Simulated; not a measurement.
**VH2 (Fm-3m): scan of the energy under strain from a Python script**

What does a strain cost in VH2 (Fm-3m)? A script is to give a scan of the energy under strain; the system is VH2 (Fm-3m).

Computed with an electronic-structure code through its Python package. Level of theory: DFT PBEsol, plane waves, PAW.

### Step 1. The system

Symmetry: Fm-3m, No. 225, cubic system. Conventional cell: a = 4.271 Å, b = 4.271 Å, c = 4.271 Å, α = 90.00°, β = 90.00°, γ = 90.00°. Around V (site symmetry m-3m) lie 8 H at 1.85 Å. H (site symmetry -43m) has 4 V at 1.85 Å in its first shell of neighbours.

No structure file is read: the coordinates are typed or built in the script.

### Step 2. The code

The input, strain_vh2.py:

```python
# -*- coding: utf-8 -*-
import dft as az
import numpy as np

vectors0 = np.array([
    [0.0, 2.1355, 2.1355],
    [2.1355, 0.0, 2.1355],
    [2.1355, 2.1355, 0.0],
])
sites = [
    ("V", (0.0, 0.0, 0.0), 1.0),
    ("H", (0.25, 0.25, 0.25), 0.0),
    ("H", (0.75, 0.75, 0.75), 0.0),
]


def on_lattice(cell):
    crystal = az.Crystal(lattice=az.Lattice.of(cell))
    for symbol, position, moment in sites:
        crystal = crystal.atom(symbol, position, moment=moment or None)
    return crystal


def main():
    values = np.linspace(-0.05, 0.05, 5)
    energies = []
    for d in values:
        strain = d / 2 * (np.ones((3, 3)) - np.eye(3))
        cell = vectors0 @ (np.eye(3) + strain)
        base = (
            on_lattice(cell).calculation()
            .functional("pbesol")
            .occupations(az.OccupationsMethod.GAUSSIAN, width=0.01)
            .spin("collinear")
            .mixing("anderson", preconditioner="local_kerker")
            .scf(max_iterations=200, lower_state_search="standard")
            .basis(520)
            .kpoints(14, 14, 14)
        )
        summary = base.run().report
        energies.append(summary["free_energy_ev"] / len(sites))
        print(f"d = {d:+.4f}  F = {energies[-1]:.5f} eV/atom")
    energies = np.array(energies)

    for value, e in zip(values, energies):
        print(f"strain {value:7.3f}   E - Emin = {1000 * (e - energies.min()):9.3f} meV/atom")
    np.savetxt("strain.csv", np.column_stack([values, energies]), fmt="%.6f", delimiter=",", header="strain,energy_eV_per_atom")
    curvature = 2 * np.polyfit(values, energies, 3)[1]
    volume = abs(np.linalg.det(vectors0)) / len(sites)
    print(f"d2E/dd2 over the volume: {curvature / volume * 160.21766:.1f} GPa")


if __name__ == "__main__":
    main()
```

### Step 3. The input behind the calls

The package turns the script's settings into the engine's input (first run):

```yaml
crystal:
  lattice:
    - [-0.10677500000000001, 2.0821125, 2.0821125]
    - [2.0821125, -0.10677500000000001, 2.0821125]
    - [2.0821125, 2.0821125, -0.10677500000000001]
  atoms:
    - { symbol: V, position: [0.0, 0.0, 0.0], spin: 1.0 }
    - { symbol: H, position: [0.25, 0.25, 0.25] }
    - { symbol: H, position: [0.75, 0.75, 0.75] }
basis:
  ecutwfc: 520.0
kpoints:
  mp_grid:
    grid: [14, 14, 14]
hamiltonian:
  xc: pbesol
magnetization:
  spin_polarized: true
scf:
  max_iter: 200
  lower_state_search: standard
  mixing:
    algorithm: anderson
    preconditioner: local_kerker
  occupations:
    method: gaussian
    width: 0.01
```

### Step 4. The run

Launch:

```sh
> python strain_vh2.py
```

Log:

```text
RunWarning: the starting moments were not kept: the SCF closed with an absolute magnetisation of 1.6e-5 μB, where they sum to 1 μB in size (1 site). That is at most 0.1 of that sum. Measured as dr2_m measures the in/out step, that magnetisation stands 1.8e-10 eV from none, at or under the dr2_threshold of 1.0e-7 eV: it is no larger than a step whose dr2_m would equal this threshold. The system [...]
d = -0.0500  F = -972.44372 eV/atom
d = -0.0250  F = -972.45853 eV/atom
d = +0.0000  F = -972.46362 eV/atom
d = +0.0250  F = -972.45904 eV/atom
d = +0.0500  F = -972.44703 eV/atom
strain  -0.050   E - Emin =    19.894 meV/atom
strain  -0.025   E - Emin =     5.087 meV/atom
strain   0.000   E - Emin =     0.000 meV/atom
strain   0.025   E - Emin =     4.581 meV/atom
strain   0.050   E - Emin =    16.589 meV/atom
d2E/dd2 over the volume: 357.0 GPa
```

(Warnings from the package without file and line, shortened, repeats left out.)

Wall time 3.7 min (1 thread of Arm Neoverse V1, shared host); peak memory 0.5 GiB.

It wrote strain.csv:

```csv
# strain,energy_eV_per_atom
-0.050000,-972.443725
-0.025000,-972.458531
0.000000,-972.463619
0.025000,-972.459037
0.050000,-972.447030
```

### Step 5. Inputs of later runs

The engine's inputs for some of the other runs:

Run 2, against run 1:

```diff
@@ -3,3 +3,3 @@
-    - [-0.10677500000000001, 2.0821125, 2.0821125]
-    - [2.0821125, -0.10677500000000001, 2.0821125]
-    - [2.0821125, 2.0821125, -0.10677500000000001]
+    - [-0.053387500000000004, 2.1088062499999998, 2.1088062499999998]
+    - [2.1088062499999998, -0.053387500000000004, 2.1088062499999998]
+    - [2.1088062499999998, 2.1088062499999998, -0.053387500000000004]
```

Run 3, against run 1:

```diff
@@ -3,3 +3,3 @@
-    - [-0.10677500000000001, 2.0821125, 2.0821125]
-    - [2.0821125, -0.10677500000000001, 2.0821125]
-    - [2.0821125, 2.0821125, -0.10677500000000001]
+    - [0.0, 2.1355, 2.1355]
+    - [2.1355, 0.0, 2.1355]
+    - [2.1355, 2.1355, 0.0]
```

Run 4, against run 1:

```diff
@@ -3,3 +3,3 @@
-    - [-0.10677500000000001, 2.0821125, 2.0821125]
-    - [2.0821125, -0.10677500000000001, 2.0821125]
-    - [2.0821125, 2.0821125, -0.10677500000000001]
+    - [0.05338750000000002, 2.16219375, 2.16219375]
+    - [2.16219375, 0.05338750000000002, 2.16219375]
+    - [2.16219375, 2.16219375, 0.05338750000000002]
```

### Step 6. The engine's runs

The 5 runs, in the order started:

| run | strain | energy from run 3 (meV/atom) | SCF cycles | CPU time (s) |
| --- | --- | --- | --- | --- |
| 1 | -0.050 | 19.89 | 58 | 58 |
| 2 | -0.025 | 5.09 | 72 | 68 |
| 3 | 0.000 | 0.00 | 58 | 22 |
| 4 | 0.025 | 4.58 | 15 | 17 |
| 5 | 0.050 | 16.59 | 53 | 54 |

Energies are free energies F = E - TS of the smeared occupations. 

### Step 7. Summary of results

| quantity | value |
| --- | --- |
| curvature under the strain | 357.0 GPa |
| runs compared | 5 |
| range of energy | 19.89 meV/atom |
| lowest point, strain | 0.000 |

In words: Against the unstrained cell the energy per atom changes by +19.89 meV at one end of the scan and +16.59 meV at the other, and its second derivative over the volume is 357.0 GPa. Notes:
- The SCF didn't keep the moments it started from (some shrank, vanished or turned); what is printed is the state reached.
- The curvature belongs to this strain pattern and to the cell's stress; it equals a single elastic constant only for simple patterns.
- In a metal a curvature from energy changes of a few meV or less hangs on mesh and smearing, in size and even in sign.
- The ions keep their fractional positions (clamped ions). The starting moments were not kept in at least one run, so it stands on a weaker or other magnetic state than the one typed.
